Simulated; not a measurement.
**Molecular dynamics of LiTaGeO$_{5}$**

input.yaml

```yaml
crystal:
  lattice:
    - [0.0923958786, 3.9570382692, 6.352604127]
    - [0.0923958786, -3.9570382692, 6.352604127]
    - [7.3862309892, 0.0, 0.0]
  atoms:
    - { symbol: Li, position: [0.17789963, 0.5212708, 0.12223969] }
    - { symbol: Li, position: [0.3941947, 0.94378608, 0.35017184] }
    - { symbol: Ta, position: [0.02631403, -0.02564303, -0.0101235] }
    - { symbol: Ta, position: [0.2762714, 0.21355997, 0.75321276] }
    - { symbol: Ge, position: [1.01361402, 0.17820708, 0.38588016] }
    - { symbol: Ge, position: [0.54832737, 0.17716925, 0.14296541] }
    - { symbol: O, position: [0.97844095, 0.76371997, 0.1106878] }
    - { symbol: O, position: [0.6001917, 0.63985337, 0.34908962] }
    - { symbol: O, position: [0.42356433, 0.37897991, 0.28233556] }
    - { symbol: O, position: [0.32836549, 0.26026549, 1.00253414] }
    - { symbol: O, position: [0.158744, -0.01003958, 0.23825617] }
    - { symbol: O, position: [0.23927974, 0.09383235, 0.52504122] }
    - { symbol: O, position: [0.7907993, 0.17130453, 0.43294649] }
    - { symbol: O, position: [1.00820245, 0.41557749, 0.29829719] }
    - { symbol: O, position: [0.77525435, 0.16134845, 0.06905792] }
    - { symbol: O, position: [0.59891176, -0.03487413, 0.24656611] }
    - { symbol: Li, position: [0.63334683, 0.03208231, 0.54752582] }
    - { symbol: Li, position: [0.83506194, 0.35164142, 0.9001172] }
    - { symbol: Ta, position: [0.50061183, 0.47794158, 0.48481736] }
    - { symbol: Ta, position: [0.81632344, 0.66995566, 0.24874875] }
    - { symbol: Ge, position: [0.51233809, 0.71667184, 0.89379812] }
    - { symbol: Ge, position: [0.0092898, 0.69657216, 0.65011279] }
    - { symbol: O, position: [0.44941328, 0.27784675, 0.61665798] }
    - { symbol: O, position: [0.05250476, 0.1624495, 0.83814888] }
    - { symbol: O, position: [0.92667701, 0.91597124, 0.77866673] }
    - { symbol: O, position: [0.83727906, 0.75500006, 0.49236879] }
    - { symbol: O, position: [0.62891154, 0.51861188, 0.71072088] }
    - { symbol: O, position: [0.75590053, 0.60341789, -0.00088743] }
    - { symbol: O, position: [0.30986549, 0.70823507, 0.98297965] }
    - { symbol: O, position: [0.50356976, 0.93933839, 0.78281428] }
    - { symbol: O, position: [0.24700138, 0.67159289, 0.55862323] }
    - { symbol: O, position: [0.06794131, 0.5190561, 0.80951028] }
basis:
  ecutwfc: 420.0
kpoints:
  mp_grid: { grid: [1, 1, 1] }
hamiltonian:
  xc: pbe
  dispersion: d3bj
scf:
  occupations: { method: fermi_dirac, width: 0.05 }
  lower_state_search: "off"
md:
  timestep: 1
  n_steps: 310
  ensemble: nvt_langevin
  temperature: 2400.0
  initial_velocities: maxwell_boltzmann
  seed: 181229
  friction: 0.005
```

Command:

```bash
$ dft run input.yaml --threads 1 --pin off --max-ram 3072MiB --backend cpu --events-out ev --progress --plain --runs-dir out
```

It goes on from the last frame of an earlier run, with new velocities.

Output, in part (step lines):

```
md step     0: t =     0.00 fs  T =  2325.0 K  F+E_penalty+E_count = -69100.19123956 eV  E_kin = 9.616944 eV  (9 SCF iters)
md step     1: t =     1.00 fs  T =  2268.2 K  F+E_penalty+E_count = -69100.04974333 eV  E_kin = 9.381942 eV  (9 SCF iters)
md step     2: t =     2.00 fs  T =  2225.1 K  F+E_penalty+E_count = -69099.83098578 eV  E_kin = 9.203735 eV  (9 SCF iters)
md step     3: t =     3.00 fs  T =  2213.7 K  F+E_penalty+E_count = -69099.54436316 eV  E_kin = 9.156430 eV  (9 SCF iters)
md step     4: t =     4.00 fs  T =  2124.6 K  F+E_penalty+E_count = -69099.19869885 eV  E_kin = 8.788228 eV  (9 SCF iters)
md step     5: t =     5.00 fs  T =  2086.5 K  F+E_penalty+E_count = -69098.82098230 eV  E_kin = 8.630629 eV  (6 SCF iters)
md step     6: t =     6.00 fs  T =  2013.8 K  F+E_penalty+E_count = -69098.43493429 eV  E_kin = 8.329826 eV  (6 SCF iters)
md step     7: t =     7.00 fs  T =  1912.8 K  F+E_penalty+E_count = -69098.06560143 eV  E_kin = 7.911815 eV  (6 SCF iters)
[... lines left out ...]
md step   310: t =   310.00 fs  T =  2029.0 K  F+E_penalty+E_count = -69096.50660711 eV  E_kin = 8.392645 eV  (9 SCF iters)
```

The steps, from the saved trajectory:

```tsv
time (fs)	T (K)	potential energy less start (eV)
0.0	2325	0.000
10.0	1678	2.975
20.0	1736	2.678
30.0	1674	2.301
40.0	1754	1.011
50.0	1963	1.156
60.0	1584	2.564
70.0	1604	3.232
80.0	1783	2.710
90.0	1986	2.018
100.0	2010	1.768
110.0	1555	3.208
120.0	1570	2.524
130.0	1734	1.624
140.0	1593	1.870
150.0	1662	1.519
160.0	1492	1.194
170.0	1565	0.730
180.0	1545	0.750
190.0	1500	0.766
200.0	1529	0.862
210.0	1601	1.762
220.0	1709	2.113
230.0	1665	2.452
240.0	1584	2.880
250.0	2223	0.906
260.0	1733	3.613
270.0	2003	3.894
280.0	1808	5.684
290.0	1963	4.165
300.0	2361	2.672
310.0	2029	3.685
```

The run went to its last step. The mean temperature of the second half is 27 % below the set value. A run of 0.31 ps of so small a system gives no equilibrium averages. Limits of this set-up: coarse k mesh.

Mean squared displacements from the first frame to the last, about the centre of mass: Li 1.14 Å², Ta 0.27 Å², Ge 0.24 Å², O 0.29 Å².

Last frame:

```xyz
32
Lattice="0.0924 3.9570 6.3526 0.0924 -3.9570 6.3526 7.3862 0.0000 0.0000" Properties=species:S:1:pos:R:3
Li 0.337 -1.736 4.209
Li 3.133 -2.129 7.282
Ta 0.192 0.244 0.057
Ta 5.572 0.041 3.233
Ge 2.486 3.223 8.091
Ge 0.838 0.916 5.294
O 1.338 0.610 11.091
O 2.989 -0.561 8.217
O 1.915 -0.107 6.113
O 6.989 0.008 4.528
O 1.715 0.806 1.295
O 4.154 -0.014 1.990
O 3.181 2.136 6.780
O 1.659 2.353 9.317
O 0.587 2.301 6.345
O 1.314 1.654 3.828
Li 5.131 2.792 4.357
Li 6.795 1.550 8.065
Ta 3.685 0.268 6.327
Ta 1.920 -0.482 9.631
Ge 6.452 -0.976 7.582
Ge 4.610 -2.877 4.748
O 4.184 0.535 4.403
O 6.660 -0.558 1.745
O 5.848 -0.014 12.004
O 3.588 0.057 10.442
O 5.442 0.444 7.309
O 0.257 -0.027 8.478
O 6.790 -2.111 6.116
O 6.035 -2.145 9.022
O 3.858 -1.639 5.889
O 5.803 -1.983 3.483
```

Run time: 20 min on 1 thread of Arm Neoverse V2 (shared host), peak memory 0.59 GiB.
